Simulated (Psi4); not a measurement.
# [H2]+ (SMILES [H][H+]): U-tau-HCTHh/aug-pcseg-0 (DKH3)

What is the vertical electron affinity of [H2]+ at U-tau-HCTHh/aug-pcseg-0 (DKH3)? 

The calculation is run with Psi4 1.11.

11 further runs of the same task are left out: 5 that didn't finish, 6 set aside as unsound or not needed.

**Experimental background.**

Rovibrational levels of free $\mathrm{H_2^+}$ near dissociation

Q: What was measured, and how?
A: Level positions of the gas-phase cation were measured by pulsed-field-ionization zero-kinetic-energy photoelectron spectroscopy of $\mathrm{H_2}$ in a supersonic beam [1, 2]. Three-photon excitation through intermediate states stretched the molecule stepwise and selected its para or ortho form [2].

Q: How are some of the levels near threshold spaced?
A: In the ground state $X^+\,{}^2\Sigma_g^+$, labelled $(v,N)$, para $(18,2)$ lies $4.349 \pm 0.027\ \mathrm{cm^{-1}}$ above $(17,6)$ [1]. Ortho $(18,1)$ and $(16,9)$ lie $14.56 \pm 0.04$ and $6.39 \pm 0.06\ \mathrm{cm^{-1}}$ below $(18,3)$ [1]. Uncertainties are one standard deviation [1].

Q: Were quasi-bound levels seen?
A: Yes. $(18,4)$ lies $20.41 \pm 0.04\ \mathrm{cm^{-1}}$ above $(17,6)$, and $(17,7)$ lies $17.11 \pm 0.06\ \mathrm{cm^{-1}}$ above $(18,3)$ [1].

Q: How strongly are the bound levels held?
A: Relative to $\mathrm{H^+ + H}(1s)$, the rotationless levels $v=15$, 16, 17 and 18 are bound by $848.74 \pm 0.03$, $431.880 \pm 0.027$, $155.59 \pm 0.03$ and $24.03 \pm 0.11\ \mathrm{cm^{-1}}$ [2]. Much deeper, $(2,1)$ is bound by $17072.15 \pm 0.05\ \mathrm{cm^{-1}}$ [2]. The excited state $A^+\,{}^2\Sigma_u^+$ is only just bound, by $3.42 \pm 0.03\ \mathrm{cm^{-1}}$ in $(0,0)$ and $2.49 \pm 0.04\ \mathrm{cm^{-1}}$ in $(0,1)$ [2].

Q: What should a calculation be compared with?
A: The intervals are the cleaner test, because the near-threshold binding energies rest on a calculated binding energy for the reference level. The rotationless spacings from $v=15$ to 18 are $416.86$, $276.29$ and $131.56\ \mathrm{cm^{-1}}$, from differences of the values in [2]. They call for computed rovibrational levels, not a well depth or harmonic frequency, and at this precision adiabatic and nonadiabatic corrections matter.

Sources

[1] "Observation and calculation of the quasi-bound rovibrational levels of the electronic ground state of H$_2^+$" (2017, arXiv:1701.03603)
[2] "Structure and dynamics of H$_2^+$ near the dissociation threshold: a combined experimental and computational investigation" (2016, arXiv:1606.05322)

This is context; the session makes no direct comparison.

**1. Starting point**

[H2]+ has 2 atoms, charge +1, and is taken as a doublet. As SMILES, `[H][H+]`. Geometry: relaxed at GFN2-xTB.

**2. The energy at U-tau-HCTHh/aug-pcseg-0 (DKH3)**

File input.in:

```
memory 1.6 GB

molecule m {
  1 2
  H      0.000000     0.000000     0.000000
  H      0.000000     0.000000     1.026910
  no_reorient
  no_com
}

set reference uks
set scf_type pk
set relativistic dkh
set dkh_order 3

e_tot, wfn = energy('t-hcthh/aug-pcseg-0', return_wfn=True)
```

Launch:

```sh
$ psi4 -i input.in -o input.out -n 1
```

input.out:

```text
[...]
  Running in c2v symmetry.
[...]
  Nuclear repulsion =    0.515310212842411
[...]
  Multiplicity = 2
[...]
  Nalpha       = 1
  Nbeta        = 0
[...]
    Number of basis functions: 6
[...]
   @UKS iter   1:    -0.59030744001521    3.61476e-01   1.88642e-02 DIIS/ADIIS
[...]
   @UKS iter   5:    -0.60381762108153   -3.25470e-11   5.94728e-10 DIIS
[...]
   @S^2 Observed:                7.500000000E-01
[...]
    Orbital Energies [Eh]
    ---------------------
    Alpha Occupied:
       1A1    -0.920298
    Alpha Virtual:
       2A1    -0.435357     3A1    -0.176326     4A1    -0.104121
       5A1     0.319899     6A1     0.372733
    Beta Occupied:
    Beta Virtual:
       1A1    -0.599221     2A1    -0.183907     3A1    -0.033967
[...]
  @UKS Final Energy:    -0.60381762108153
   => Energetics <=
    Nuclear Repulsion Energy =              0.5153102128424107
    One-Electron Energy =                  -1.0979320884379384
    Two-Electron Energy =                   0.2747942625562427
    DFT Exchange-Correlation Energy =      -0.2959900080422403
    Empirical Dispersion Energy =           0.0000000000000000
    VV10 Nonlocal Energy =                  0.0000000000000000
    Total Energy =                         -0.6038176210815253
[...]
 Multipole Moments:
 ------------------------------------------------------------------------------------
     Multipole            Electronic (a.u.)      Nuclear  (a.u.)        Total (a.u.)
 ------------------------------------------------------------------------------------
 L = 1.  Multiply by 2.5417464519 to convert [e a0] to [Debye]
 Dipole X            :          0.0000000            0.0000000            0.0000000
 Dipole Y            :          0.0000000            0.0000000            0.0000000
 Dipole Z            :         -0.9702893            1.9405787            0.9702893
 Magnitude           :                                                    0.9702893
[...]
```

It took 2.3 s on 1 thread of AMD EPYC 7B13 (Zen 3), shared host; peak memory 0.21 GiB.

**3. Singlet neutral H2**

File job.dat:

```
memory 1600 mb

molecule mol {
  0 1
  H
  H 1 1.02691
  no_reorient
  no_com
}

set reference uks
set scf_type pk
set relativistic dkh
set dkh_order 3

e_tot, wfn = energy("t-hcthh/aug-pcseg-0", return_wfn=True)
```

Launch:

```sh
$ psi4 -n 1 job.dat job.out
```

job.out:

```text
[...]
  Running in d2h symmetry.
[...]
  Nuclear repulsion =    0.515310212842411
[...]
  Multiplicity = 1
[...]
  Nalpha       = 1
  Nbeta        = 1
[...]
    Number of basis functions: 6
[...]
   @UKS iter   1:    -1.14113827750752   -1.89355e-01   8.86513e-03 ADIIS/DIIS
[...]
   @UKS iter   4:    -1.14257721708555   -3.13218e-09   1.27992e-07 DIIS
[...]
   @S^2 Observed:               -8.881784197E-16
[...]
    Orbital Energies [Eh]
    ---------------------
    Alpha Occupied:
       1Ag    -0.380079
    Alpha Virtual:
       1B1u   -0.016622     2Ag     0.045445     2B1u    0.112025
       3Ag     0.714831     3B1u    0.821326
    Beta Occupied:
       1Ag    -0.380079
    Beta Virtual:
[...]
  @UKS Final Energy:    -1.14257721708555
   => Energetics <=
    Nuclear Repulsion Energy =              0.5153102128424109
    One-Electron Energy =                  -2.1664171587935694
    Two-Electron Energy =                   1.0477758179585239
    DFT Exchange-Correlation Energy =      -0.5392460890929106
    Empirical Dispersion Energy =           0.0000000000000000
    VV10 Nonlocal Energy =                  0.0000000000000000
    Total Energy =                         -1.1425772170855453
[...]
 Multipole Moments:
 ------------------------------------------------------------------------------------
     Multipole            Electronic (a.u.)      Nuclear  (a.u.)        Total (a.u.)
 ------------------------------------------------------------------------------------
 L = 1.  Multiply by 2.5417464519 to convert [e a0] to [Debye]
 Dipole X            :          0.0000000            0.0000000            0.0000000
 Dipole Y            :          0.0000000            0.0000000            0.0000000
 Dipole Z            :          0.0000000            0.0000000            0.0000000
 Magnitude           :                                                    0.0000000
[...]
```

It took 2.2 s on 1 thread of AMD EPYC 7B13 (Zen 3), shared host; peak memory 0.21 GiB.

**4. Summary of results**

Level: U-tau-HCTHh/aug-pcseg-0 (DKH3).

```
                                           quantity        value
                        doublet [H2]+: total energy  -0.60382 Eh
  doublet [H2]+: HOMO energy (highest over α and β)    -25.04 eV
                                doublet [H2]+: ⟨S²⟩        0.750
                   singlet neutral H2: total energy  -1.14258 Eh
                  singlet neutral H2: dipole moment       0.00 D
                    singlet neutral H2: HOMO energy    -10.34 eV
                    singlet neutral H2: LUMO energy     -0.45 eV
                  singlet neutral H2: HOMO–LUMO gap      9.89 eV
vertical electron affinity (to the singlet neutral)    14.660 eV
```

**Reading.** At fixed nuclei the extra electron is bound by 14.66 eV (338 kcal/mol).
